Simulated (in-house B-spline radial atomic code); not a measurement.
# Ta³⁰⁺: ionisation energy by several methods

How far do functionals differ on the ionisation energy of Ta³⁰⁺? Each run solves Ta³⁰⁺ and then the next ion ([Kr] 4d6).

Method: Dirac-Coulomb, several functionals; spherical all-electron atom at the radial basis limit. Code: in-house B-spline radial atomic code version 1.

## 1. The atom as given

```
element       : tantalum (Z = 73)
charge        : +30
electrons     : 43
configuration : [Kr] 4d7
nucleus       : Fermi, rms radius 5.351 fm
```

The outer shells:

[Kr] 4d7
```
[Kr] core
4d [↑↓][↑↓][↑ ][↑ ][↑ ]
```

The boxes only draw the filling; these runs are spin-restricted and spherical.

## 2. BLYP, a GGA

Settings, as recorded:

```ini
Z = 73
electrons = 43.0
configuration = [Kr] 4d7
hamiltonian = dirac
method = b88,lyp
spin_polarised = False
nucleus = fermi
rms_radius = 5.3507
mass_number = 181
atomic_mass = 180.947998528
speed_of_light = 137.035999084
```

The program writes no log. Results of the run, from its result record (rounded, main fields):

```text
{
  "status": "converged",
  "scf [iteration, energy, orbital gradient]": [
    [1, -15099.4329137, 5.38],
    [2, -15164.0343633, 1.33],
    [3, -15169.243784, 0.463],
    [4, -15169.9179672, 0.159],
    [5, -15170.0052583, 0.0501],
    [6, -15170.0139781, 0.000628],
    [7, -15170.01398, 2.07e-05],
    [8, -15170.01398, 6.48e-07]
  ],
  "energy [hartree]": {"total": -15170.01398, "kinetic": 17081.8628152, "nuclear": -36006.014771, "coulomb": 4028.370606, "xc": -274.232630114},
  "breit [hartree]": {"gaunt": 18.24133, "retardation": -1.924268, "frequency_dependence": -0.3090906},
  "qed [hartree]": {"self_energy": 13.31857, "uehling": -2.461649, "wichmann_kroll": 0.09572391},
  "recoil [hartree]": 0.02915535,
  "total_with_corrections [hartree]": -15143.0242072,
  "orbitals [hartree, bohr; first row names the columns]": [
    ["name", "occ", "eps", "<r>", "<r^2>", "<1/r>", "r_max", "density_at_nucleus", "small_component", "breit_shift", "self_energy", "hyperfine_A/g_I (MHz)"],
    ["1s1/2", 2.0, -2512.3505, 0.018666, 0.00047886, 85.397, 0.011676, 507320.0, 0.075569, 8.5637, 5.321, 155580000.0],
    ["2s1/2", 2.0, -465.23021, 0.078358, 0.0073199, 20.738, 0.067062, 71906.0, 0.017075, 1.106, 0.77375, 20831000.0],
    ["2p1/2", 2.0, -446.47711, 0.064881, 0.0052346, 20.71, 0.04993, 4274.9, 0.017154, 1.7324, 0.049381, 6651900.0],
    ["2p3/2", 4.0, -399.81353, 0.072724, 0.0064381, 17.496, 0.056664, "-", 0.015529, 1.1963, 0.092588, 738790.0],
    ["3s1/2", 2.0, -137.71393, 0.20331, 0.047353, 7.6539, 0.1886, 16270.0, 0.005665, 0.24766, 0.17972, 4673000.0],
    ["3p1/2", 2.0, -129.43582, 0.19321, 0.043456, 7.5683, 0.17667, 1079.8, 0.0056054, 0.36921, 0.016949, 1486500.0],
    ["3p3/2", 4.0, -119.26581, 0.20735, 0.049823, 6.7445, 0.19036, "-", 0.0051536, 0.25595, 0.024453, 165430.0],
    ["3d3/2", 4.0, -105.34277, 0.18156, 0.038626, 6.626, 0.1493, "-", 0.005019, 0.21022, -0.0011268, 85150.0],
    ["3d5/2", 6.0, -103.12723, 0.1859, 0.040359, 6.4308, 0.15309, "-", 0.0048931, 0.16482, 0.0044085, 33590.0],
    ["4s1/2", 2.0, -56.407776, 0.42674, 0.20489, 3.488, 0.41345, 4736.8, 0.0021979, 0.071618, 0.05213, 1357700.0],
    ["4p1/2", 2.0, -52.904535, 0.42598, 0.20559, 3.4079, 0.41068, 316.17, 0.0021322, 0.1031, 0.004796, 423410.0],
    ["4p3/2", 4.0, -50.004685, 0.44929, 0.22834, 3.1359, 0.43458, "-", 0.0019895, 0.071161, 0.0069961, 47830.0],
    ["4d3/2", 2.8, -44.257352, 0.44371, 0.22536, 3.0007, 0.42179, "-", 0.0018549, 0.053873, -0.00018962, 23217.0],
    ["4d5/2", 4.2, -43.653785, 0.45044, 0.23202, 2.938, 0.4286, "-", 0.001818, 0.041118, 0.0013031, 9199.5]
  ],
  "sum_r [bohr^k]": {"-1": 493.2603, "1": 10.71555, "2": 4.169203},
  "density_at_nucleus [bohr^-3]": 1211804.0,
  "radius_at_0.001 [bohr]": 1.21,
  "radius_enclosing [bohr]": {"0.5": 0.1931, "0.9": 0.5181, "0.99": 0.7491},
  "slater [hartree]": {
    "F0(4p1/2,4p1/2)": 2.1045,
    "F0(4p1/2,4p3/2)": 2.0463,
    "G2(4p1/2,4p3/2)": 1.0479,
    "F0(4p1/2,4d3/2)": 2.0597,
    "G1(4p1/2,4d3/2)": 1.3329,
    "F0(4p1/2,4d5/2)": 2.0433,
    "G3(4p1/2,4d5/2)": 0.83766,
    "F0(4p3/2,4p3/2)": 1.9946,
    "F2(4p3/2,4p3/2)": 1.0415,
    "F0(4p3/2,4d3/2)": 2.0054,
    "F2(4p3/2,4d3/2)": 1.028,
    "G1(4p3/2,4d3/2)": 1.2673,
    "G3(4p3/2,4d3/2)": 0.81319,
    "F0(4p3/2,4d5/2)": 1.9906,
    "F2(4p3/2,4d5/2)": 1.0228,
    "G1(4p3/2,4d5/2)": 1.2712,
    "G3(4p3/2,4d5/2)": 0.81394,
    "F0(4d3/2,4d3/2)": 2.0221,
    "F2(4d3/2,4d3/2)": 1.0309,
    "F0(4d3/2,4d5/2)": 2.0066,
    "F2(4d3/2,4d5/2)": 1.0237,
    "G2(4d3/2,4d5/2)": 1.0196,
    "G4(4d3/2,4d5/2)": 0.69341,
    "F0(4d5/2,4d5/2)": 1.9916,
    "F2(4d5/2,4d5/2)": 1.0175,
    "F4(4d5/2,4d5/2)": 0.6919
  },
  "ionisation_energy [hartree]": 44.8224388,
  "ionisation_energy_with_corrections [hartree]": 44.8022306
}
```

Run time: 1.4 s. Hardware: 1 thread, shared host.

The run also solves the next ion with the same method; the record keeps the difference, ionisation_energy. radius_at_0.001 is where the density falls to 0.001 electrons per bohr³.

Radial density 4πr²n(r) and radial functions P(r) = rR(r):

| r (bohr) | 4πr²n | 4p3/2 | 4d5/2 |
| --- | --- | --- | --- |
| 0.00144 | 12.85 | 0.0059 | 0.0000 |
| 0.00208 | 21.82 | 0.0117 | 0.0001 |
| 0.00300 | 35.47 | 0.0229 | 0.0003 |
| 0.00434 | 54.49 | 0.0443 | 0.0009 |
| 0.00628 | 76.85 | 0.0841 | 0.0025 |
| 0.00907 | 96.10 | 0.1537 | 0.0070 |
| 0.0131 | 103.3 | 0.2677 | 0.0187 |
| 0.0190 | 96.10 | 0.4356 | 0.0488 |
| 0.0274 | 92.50 | 0.6276 | 0.1183 |
| 0.0396 | 113.4 | 0.7483 | 0.2646 |
| 0.0572 | 133.4 | 0.6017 | 0.5226 |
| 0.0827 | 113.0 | 0.0141 | 0.8601 |
| 0.120 | 107.3 | -0.8119 | 1.0509 |
| 0.173 | 116.5 | -1.0092 | 0.6700 |
| 0.250 | 61.51 | 0.0944 | -0.4489 |
| 0.361 | 48.13 | 1.5354 | -1.5467 |
| 0.522 | 34.83 | 1.5653 | -1.5118 |
| 0.755 | 4.945 | 0.5827 | -0.6306 |
| 1.09 | 0.09000 | 0.0707 | -0.0962 |
| 1.58 | 9.171e-05 | 0.0018 | -0.0034 |

Clear maxima of the radial density (full grid of the record): 0.013, 0.057, 0.14, 0.43 bohr.

## 3. LDA (PW92)

Settings: those of step 2 with these lines changed.

```diff
@@ -4,3 +4,3 @@
 hamiltonian = dirac
-method = b88,lyp
+method = lda,pw
 spin_polarised = False
```

Result record:

```text
{
  "status": "converged",
  "iterations": 8,
  "energy [hartree]": {"total": -15159.2154124, "kinetic": 17064.8634362, "nuclear": -35988.1959229, "coulomb": 4027.45436259, "xc": -263.337288227},
  "breit [hartree]": {"gaunt": 18.22032, "retardation": -1.923068, "frequency_dependence": -0.3085544},
  "qed [hartree]": {"self_energy": 13.29032, "uehling": -2.455734, "wichmann_kroll": 0.09552837},
  "recoil [hartree]": 0.0291269,
  "total_with_corrections [hartree]": -15132.2674791,
  "orbitals [hartree, bohr; first row names the columns]": [
    ["name", "occ", "eps", "<r>"],
    ["1s1/2", 2.0, -2510.0153, 0.018679],
    ["2s1/2", 2.0, -464.89243, 0.078409],
    ["2p1/2", 2.0, -446.2818, 0.064908],
    ["2p3/2", 4.0, -399.68442, 0.072748],
    ["3s1/2", 2.0, -137.63492, 0.2035],
    ["3p1/2", 2.0, -129.40062, 0.19333],
    ["3p3/2", 4.0, -119.24755, 0.20748],
    ["3d3/2", 4.0, -105.34874, 0.18162],
    ["3d5/2", 6.0, -103.13493, 0.18597],
    ["4s1/2", 2.0, -56.380566, 0.42687],
    ["4p1/2", 2.0, -52.898872, 0.42596],
    ["4p3/2", 4.0, -49.992802, 0.44939],
    ["4d3/2", 2.8, -44.268096, 0.44353],
    ["4d5/2", 4.2, -43.662782, 0.45028]
  ],
  "sum_r [bohr^k]": {"-1": 493.0161, "1": 10.7171, "2": 4.170012},
  "ionisation_energy [hartree]": 44.8325673,
  "ionisation_energy_with_corrections [hartree]": 44.8123899
}
```

Wall time 1.4 s (1 thread, shared host).

## 4. All methods side by side

| method | rung | total energy (hartree) | ΔSCF (eV) | with Breit, QED, recoil (eV) | −ε highest (eV) | corrected ΔSCF less tabulated (eV) |
| --- | --- | --- | --- | --- | --- | --- |
| LDA (PW92) | LDA | -15159.2154 | 1219.96 | 1219.41 | 1188.12 (4d5/2) | +8.41 |
| BLYP | GGA | -15170.0140 | 1219.68 | 1219.13 | 1187.88 (4d5/2) | +8.13 |

Tables give 1211 ± 4 eV (tabulated theoretical; NIST Atomic Spectra Database) for the ionisation energy. BLYP misses by +8.13 eV, the least, and LDA (PW92) by +8.41 eV (0.69 %), the most. All methods miss on the same side by much the same amount, which points to something that they share. Open shells are averaged (over orientations, and over spins where the run is restricted), while tables refer to the lowest levels.

Members of this set that are not shown: 2 used exact exchange with fractional occupations of an open shell, which is unsound here.

What each method cost (CPU seconds, one thread, shared host; runs marked * also made radial tables):

| method | CPU time | miss (eV) |
| --- | --- | --- |
| LDA (PW92)* | 1.4 s | +8.41 |
| BLYP* | 1.4 s | +8.13 |
